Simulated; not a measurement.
# TiTe2: a two-dimensional strain map, part 2 of 3

This session takes TiTe2 and sets out to map the energy over biaxial and axial strain.

DFT PBE, scalar-relativistic, plane waves, PAW. The steps go on from the part before.

### 10 At p = 0.050, q = 0.000

Contents of input.yaml:

```yaml
crystal:
  lattice:
    - [3.965850932, 0.0, 0.0]
    - [-1.982925466, 3.4345276547, 0.0]
    - [0.0, 0.0, 6.498]
  atoms:
    - { symbol: Ti, position: [0.0, 0.0, 0.0] }
    - { symbol: Te, position: [0.6666666667, 0.3333333333, 0.2628] }
    - { symbol: Te, position: [0.3333333333, 0.6666666667, 0.7372] }
basis:
  ecutwfc: 420
kpoints:
  mp_grid: { grid: [12, 12, 8] }
hamiltonian:
  xc: pbe
scf:
  occupations: { method: gaussian, width: 0.15 }
output:
  forces: true
  stress: true
  eigenvalues: true
```

Run with:

```console
> dft run input.yaml --threads 1 --pin off --max-ram 2560MiB --backend cpu --events-out ev --progress --plain --runs-dir out
```

What it wrote, shortened:

```text
Warning: RAYON_NUM_THREADS=1 ignored (pool sized by the plan → 1); use --threads N
[...]
Pseudopotentials: kind: paw
Pseudopotential: Ti, paw, valence charge 12, recommended cutoff 420 eV (normal), Ti.paw
Pseudopotential: Te, paw, valence charge 16, recommended cutoff 420 eV (normal), Te.paw
Functional definition: PBE
[...]
Crystal: 3 atoms, lattice volume = 88.508 Å³
[...]
Fermi energy:    8.884761 eV
[...]
--- Forces (eV/Å), atoms counted from 1 ---
  atom   1  Ti     0.00000000     0.00000000     0.00000000
  atom   2  Te    -0.00000000     0.00000000    -0.53766707
  atom   3  Te     0.00000000    -0.00000000     0.53766707
[...]
--- Stress (GPa, compression-positive) ---
       -4.848122      -0.000000      -0.000000
        0.000000      -4.848122       0.000000
       -0.000000       0.000000      -2.639969
  P = ⅓ Tr σ = -4.1121 GPa (-41.121 kbar)
--- Band table (eV; the first three rows and the last of 131) ---
[... band rows left out ...]
[...]
```

It took 11 s on 1 thread of Oxide Virtual Turin-like (Zen 5), shared host; peak memory 0.56 GiB.

### 11 At p = 0.050, q = 0.050

Edit input.yaml of step 10 so:

```diff
@@ -4,3 +4,3 @@
     - [-1.982925466, 3.4345276547, 0.0]
-    - [0.0, 0.0, 6.498]
+    - [0.0, 0.0, 6.8229]
   atoms:
```

Run with:

```console
> dft run input.yaml --threads 1 --pin off --max-ram 2560MiB --backend cpu --events-out ev --progress --plain --runs-dir out
```

What it wrote, shortened:

```text
[...]
SCF converged after 6 iterations
Free energy (F): -16461.435911 eV
[...]
E sigma→0 (E₀):  -16461.427882 eV
Entropy (-TS):   -0.016057 eV (-5.352 meV/atom)
Fermi energy:    8.191717 eV
[...]
--- Forces (eV/Å), atoms counted from 1 ---
  atom   1  Ti     0.00000000     0.00000000     0.00000000
  atom   2  Te     0.00000000     0.00000000    -1.00271864
  atom   3  Te     0.00000000    -0.00000000     1.00271864
[...]
--- Stress (GPa, compression-positive) ---
       -6.156674       0.000000       0.000000
       -0.000000      -6.156674       0.000000
        0.000000       0.000000      -6.102898
  P = ⅓ Tr σ = -6.1387 GPa (-61.387 kbar)
--- Band table (eV; the first three rows and the last of 131) ---
[... band rows left out ...]
[...]
```

Wall time 13 s (1 thread of Oxide Virtual Turin-like (Zen 5), shared host); peak memory 0.58 GiB.

### 12 Point p = -0.050, q = -0.025

Edit input.yaml of step 11 so:

```diff
@@ -2,5 +2,5 @@
   lattice:
-    - [3.965850932, 0.0, 0.0]
-    - [-1.982925466, 3.4345276547, 0.0]
-    - [0.0, 0.0, 6.8229]
+    - [3.5881508432, 0.0, 0.0]
+    - [-1.7940754216, 3.1074297828, 0.0]
+    - [0.0, 0.0, 6.33555]
   atoms:
```

Run with:

```console
> dft run input.yaml --threads 1 --pin off --max-ram 2560MiB --backend cpu --events-out ev --progress --plain --runs-dir out
```

What it wrote, shortened:

```text
[...]
SCF converged after 7 iterations
Free energy (F): -16461.341005 eV
[...]
E sigma→0 (E₀):  -16461.334041 eV
Entropy (-TS):   -0.013928 eV (-4.643 meV/atom)
Fermi energy:    12.348248 eV
[...]
--- Forces (eV/Å), atoms counted from 1 ---
  atom   1  Ti    -0.00000000    -0.00000000     0.00000000
  atom   2  Te     0.00000000     0.00000000     1.20444148
  atom   3  Te     0.00000000    -0.00000000    -1.20444148
[...]
--- Stress (GPa, compression-positive) ---
       11.413698       0.000000       0.000000
        0.000000      11.413698       0.000000
        0.000000       0.000000      12.085392
  P = ⅓ Tr σ = 11.6376 GPa (116.376 kbar)
--- Band table (eV; the first three rows and the last of 131) ---
[...]
```

Run time: 11 s. Hardware: 1 thread of Oxide Virtual Turin-like (Zen 5), shared host; peak memory 0.52 GiB.

### 13 At p = -0.050, q = 0.025

Edit input.yaml of step 12 so:

```diff
@@ -4,3 +4,3 @@
     - [-1.7940754216, 3.1074297828, 0.0]
-    - [0.0, 0.0, 6.33555]
+    - [0.0, 0.0, 6.66045]
   atoms:
```

Run with:

```console
> dft run input.yaml --threads 1 --pin off --max-ram 2560MiB --backend cpu --events-out ev --progress --plain --runs-dir out
```

What it wrote, shortened:

```text
[...]
SCF converged after 7 iterations
Free energy (F): -16461.530231 eV
[...]
E sigma→0 (E₀):  -16461.522374 eV
Entropy (-TS):   -0.015713 eV (-5.238 meV/atom)
Fermi energy:    11.527532 eV
[...]
--- Forces (eV/Å), atoms counted from 1 ---
  atom   1  Ti     0.00000000     0.00000000     0.00000000
  atom   2  Te     0.00000000     0.00000000     0.42380037
  atom   3  Te    -0.00000000    -0.00000000    -0.42380037
[...]
--- Stress (GPa, compression-positive) ---
        7.317124      -0.000000       0.000000
       -0.000000       7.317124       0.000000
        0.000000      -0.000000       4.987885
  P = ⅓ Tr σ = 6.5407 GPa (65.407 kbar)
--- Band table (eV; the first three rows and the last of 131) ---
[...]
```

Run time: 6.7 s. Hardware: 1 thread of Oxide Virtual Turin-like (Zen 5), shared host; peak memory 0.53 GiB.

### 14 Point p = -0.025, q = -0.050

Edit input.yaml of step 13 so:

```diff
@@ -2,5 +2,5 @@
   lattice:
-    - [3.5881508432, 0.0, 0.0]
-    - [-1.7940754216, 3.1074297828, 0.0]
-    - [0.0, 0.0, 6.66045]
+    - [3.6825758654, 0.0, 0.0]
+    - [-1.8412879327, 3.1892042508, 0.0]
+    - [0.0, 0.0, 6.1731]
   atoms:
```

Run with:

```console
> dft run input.yaml --threads 1 --pin off --max-ram 2560MiB --backend cpu --events-out ev --progress --plain --runs-dir out
```

What it wrote, shortened:

```text
[...]
SCF converged after 7 iterations
Free energy (F): -16461.431444 eV
[...]
E sigma→0 (E₀):  -16461.423300 eV
Entropy (-TS):   -0.016287 eV (-5.429 meV/atom)
Fermi energy:    11.932247 eV
[...]
--- Forces (eV/Å), atoms counted from 1 ---
  atom   1  Ti    -0.00000000    -0.00000000     0.00000000
  atom   2  Te     0.00000000    -0.00000000     1.09963862
  atom   3  Te     0.00000000     0.00000000    -1.09963862
[...]
--- Stress (GPa, compression-positive) ---
        8.226938       0.000000       0.000000
        0.000000       8.226938      -0.000000
       -0.000000      -0.000000      11.371181
  P = ⅓ Tr σ = 9.2750 GPa (92.750 kbar)
--- Band table (eV; the first three rows and the last of 131) ---
[... band rows left out ...]
[...]
```

It took 9.4 s on 1 thread of Oxide Virtual Turin-like (Zen 5), shared host; peak memory 0.53 GiB.

### 15 p = -0.025, q = 0.000

Edit input.yaml of step 14 so:

```diff
@@ -4,3 +4,3 @@
     - [-1.8412879327, 3.1892042508, 0.0]
-    - [0.0, 0.0, 6.1731]
+    - [0.0, 0.0, 6.498]
   atoms:
```

Run with:

```console
> dft run input.yaml --threads 1 --pin off --max-ram 2560MiB --backend cpu --events-out ev --progress --plain --runs-dir out
```

What it wrote, shortened:

```text
[...]
SCF converged after 6 iterations
Free energy (F): -16461.618490 eV
[...]
E sigma→0 (E₀):  -16461.611508 eV
Entropy (-TS):   -0.013963 eV (-4.654 meV/atom)
Fermi energy:    11.074506 eV
[...]
--- Forces (eV/Å), atoms counted from 1 ---
  atom   1  Ti    -0.00000000    -0.00000000     0.00000000
  atom   2  Te     0.00000000    -0.00000000     0.38810187
  atom   3  Te     0.00000000     0.00000000    -0.38810187
[...]
--- Stress (GPa, compression-positive) ---
        4.442087       0.000000      -0.000000
        0.000000       4.442087      -0.000000
        0.000000      -0.000000       4.538566
  P = ⅓ Tr σ = 4.4742 GPa (44.742 kbar)
--- Band table (eV; the first three rows and the last of 131) ---
[... band rows left out ...]
[...]
```

It took 14 s on 1 thread of Oxide Virtual Turin-like (Zen 5), shared host; peak memory 0.53 GiB.

### 16 At p = -0.025, q = 0.050

Edit input.yaml of step 15 so:

```diff
@@ -4,3 +4,3 @@
     - [-1.8412879327, 3.1892042508, 0.0]
-    - [0.0, 0.0, 6.498]
+    - [0.0, 0.0, 6.8229]
   atoms:
```

Run with:

```console
> dft run input.yaml --threads 1 --pin off --max-ram 2560MiB --backend cpu --events-out ev --progress --plain --runs-dir out
```

What it wrote, shortened:

```text
Warning: RAYON_NUM_THREADS=1 ignored (pool sized by the plan → 1); use --threads N
[...]
Pseudopotentials: kind: paw
Pseudopotential: Ti, paw, valence charge 12, recommended cutoff 420 eV (normal), Ti.paw
Pseudopotential: Te, paw, valence charge 16, recommended cutoff 420 eV (normal), Te.paw
Functional definition: PBE
[...]
Crystal: 3 atoms, lattice volume = 80.131 Å³
[...]
Fermi energy:    10.323672 eV
[...]
--- Forces (eV/Å), atoms counted from 1 ---
  atom   1  Ti    -0.00000000    -0.00000000     0.00000000
  atom   2  Te     0.00000000    -0.00000000    -0.27728448
  atom   3  Te     0.00000000     0.00000000     0.27728448
[...]
--- Stress (GPa, compression-positive) ---
        1.580391       0.000000       0.000000
        0.000000       1.580391      -0.000000
        0.000000      -0.000000      -0.948112
  P = ⅓ Tr σ = 0.7376 GPa (7.376 kbar)
--- Band table (eV; the first three rows and the last of 131) ---
[... band rows left out ...]
[...]
```

It took 12 s on 1 thread of Oxide Virtual Turin-like (Zen 5), shared host; peak memory 0.53 GiB.

### 17 Point p = 0.000, q = -0.025

Edit input.yaml of step 16 so:

```diff
@@ -2,5 +2,5 @@
   lattice:
-    - [3.6825758654, 0.0, 0.0]
-    - [-1.8412879327, 3.1892042508, 0.0]
-    - [0.0, 0.0, 6.8229]
+    - [3.7770008876, 0.0, 0.0]
+    - [-1.8885004438, 3.2709787188, 0.0]
+    - [0.0, 0.0, 6.33555]
   atoms:
```

Run with:

```console
> dft run input.yaml --threads 1 --pin off --max-ram 2560MiB --backend cpu --events-out ev --progress --plain --runs-dir out
```

What it wrote, shortened:

```text
[...]
SCF converged after 6 iterations
Free energy (F): -16461.642218 eV
[...]
E sigma→0 (E₀):  -16461.634157 eV
Entropy (-TS):   -0.016122 eV (-5.374 meV/atom)
Fermi energy:    10.692793 eV
[...]
--- Forces (eV/Å), atoms counted from 1 ---
  atom   1  Ti    -0.00000000    -0.00000000     0.00000000
  atom   2  Te     0.00000000     0.00000000     0.33978187
  atom   3  Te    -0.00000000    -0.00000000    -0.33978187
[...]
--- Stress (GPa, compression-positive) ---
        2.025103       0.000000       0.000000
        0.000000       2.025103      -0.000000
        0.000000       0.000000       4.324158
  P = ⅓ Tr σ = 2.7915 GPa (27.915 kbar)
--- Band table (eV; the first three rows and the last of 131) ---
[... band rows left out ...]
[...]
```

Run time: 12 s. Hardware: 1 thread of Oxide Virtual Turin-like (Zen 5), shared host; peak memory 0.55 GiB.

### 18 At p = 0.000, q = 0.025

Edit input.yaml of step 17 so:

```diff
@@ -4,3 +4,3 @@
     - [-1.8885004438, 3.2709787188, 0.0]
-    - [0.0, 0.0, 6.33555]
+    - [0.0, 0.0, 6.66045]
   atoms:
@@ -21 +21,5 @@
   eigenvalues: true
+  write_density: true
+  write_potential: true
+  elf: true
+  volumetric_format: npy
```

Run with:

```console
> dft run input.yaml --threads 1 --pin off --max-ram 2560MiB --backend cpu --events-out ev --progress --plain --runs-dir out
```

What it wrote, shortened:

```text
Warning: RAYON_NUM_THREADS=1 ignored (pool sized by the plan → 1); use --threads N
[...]
Pseudopotentials: kind: paw
Pseudopotential: Ti, paw, valence charge 12, recommended cutoff 420 eV (normal), Ti.paw
Pseudopotential: Te, paw, valence charge 16, recommended cutoff 420 eV (normal), Te.paw
Functional definition: PBE
[...]
Crystal: 3 atoms, lattice volume = 82.286 Å³
[...]
Fermi energy:    9.912334 eV
[...]
--- Forces (eV/Å), atoms counted from 1 ---
  atom   1  Ti    -0.00000000    -0.00000000     0.00000000
  atom   2  Te    -0.00000000     0.00000000    -0.27316821
  atom   3  Te     0.00000000    -0.00000000     0.27316821
[...]
--- Stress (GPa, compression-positive) ---
       -0.588593       0.000000       0.000000
        0.000000      -0.588593       0.000000
        0.000000       0.000000      -0.947582
  P = ⅓ Tr σ = -0.7083 GPa (-7.083 kbar)
--- Band table (eV; the first three rows and the last of 131) ---
[... band rows left out ...]
[...]
```

Wall time 17 s (1 thread of Oxide Virtual Turin-like (Zen 5), shared host); peak memory 0.54 GiB.

Density in a lattice plane of the grid's cell (edges 3.78 and 6.66 Å, at 0.000 of the third edge), which holds Ti.

Values in e/Å³, 12 rows by 6 columns:
```
 4.21  0.94  0.18  0.17  0.18  0.94
 0.21  0.20  0.26  0.31  0.26  0.20
 0.09  0.14  0.30  0.43  0.30  0.14
 0.05  0.09  0.22  0.33  0.22  0.09
 0.02  0.04  0.10  0.14  0.10  0.04
 0.01  0.02  0.05  0.07  0.05  0.02
 0.02  0.04  0.10  0.14  0.10  0.04
 0.05  0.09  0.22  0.33  0.22  0.09
 0.09  0.14  0.30  0.43  0.30  0.14
 0.21  0.20  0.26  0.31  0.26  0.20
 4.21  0.94  0.18  0.17  0.18  0.94
10.17  3.10  0.15  0.12  0.15  3.10
```
Columns run along the first of these edges and rows up along the second, over one cell in 6 and 12 even steps from the bottom left corner. Atoms in the plane (fractional): Ti at (0.00, 0.00).

ELF in the same plane.

Values, 12 rows by 6 columns:
```
0.57 0.39 0.29 0.51 0.29 0.39
0.06 0.21 0.63 0.62 0.63 0.21
0.13 0.39 0.63 0.54 0.62 0.39
0.08 0.26 0.61 0.61 0.61 0.26
0.02 0.09 0.37 0.51 0.37 0.09
0.01 0.02 0.08 0.11 0.08 0.02
0.02 0.09 0.37 0.51 0.37 0.09
0.08 0.26 0.61 0.61 0.61 0.26
0.13 0.39 0.62 0.54 0.63 0.39
0.06 0.21 0.63 0.62 0.63 0.21
0.57 0.39 0.29 0.51 0.29 0.39
0.00 0.60 0.09 0.28 0.09 0.60
```
Columns run along the first of these edges and rows up along the second, over one cell in 6 and 12 even steps from the bottom left corner. Atoms in the plane (fractional): Ti at (0.00, 0.00).

Both are smooth fields of the valence electrons: close to the nuclei they are not physical.

Maxima of ELF outside the ion cores: 0.74 beside Te, off the lines to its neighbours, 1.4 Å from Te; 0.70 on the Te–Ti line, 1.3 Å from Te.

### 19 At p = 0.025, q = -0.050

Edit input.yaml of step 18 so:

```diff
@@ -2,5 +2,5 @@
   lattice:
-    - [3.7770008876, 0.0, 0.0]
-    - [-1.8885004438, 3.2709787188, 0.0]
-    - [0.0, 0.0, 6.66045]
+    - [3.8714259098, 0.0, 0.0]
+    - [-1.9357129549, 3.3527531868, 0.0]
+    - [0.0, 0.0, 6.1731]
   atoms:
@@ -21,5 +21 @@
   eigenvalues: true
-  write_density: true
-  write_potential: true
-  elf: true
-  volumetric_format: npy
```

Run with:

```console
> dft run input.yaml --threads 1 --pin off --max-ram 2560MiB --backend cpu --events-out ev --progress --plain --runs-dir out
```

What it wrote, shortened:

```text
[...]
SCF converged after 7 iterations
Free energy (F): -16461.611428 eV
[...]
E sigma→0 (E₀):  -16461.603754 eV
Entropy (-TS):   -0.015347 eV (-5.116 meV/atom)
Fermi energy:    10.372865 eV
[...]
--- Forces (eV/Å), atoms counted from 1 ---
  atom   1  Ti    -0.00000000     0.00000000     0.00000000
  atom   2  Te    -0.00000000     0.00000000     0.27632013
  atom   3  Te    -0.00000000    -0.00000000    -0.27632013
[...]
--- Stress (GPa, compression-positive) ---
       -0.026626       0.000000       0.000000
        0.000000      -0.026626       0.000000
        0.000000       0.000000       4.275639
  P = ⅓ Tr σ = 1.4075 GPa (14.075 kbar)
--- Band table (eV; the first three rows and the last of 131) ---
[... band rows left out ...]
[...]
```

It took 14 s on 1 thread of Oxide Virtual Turin-like (Zen 5), shared host; peak memory 0.55 GiB.

[end of part 2 of 3]
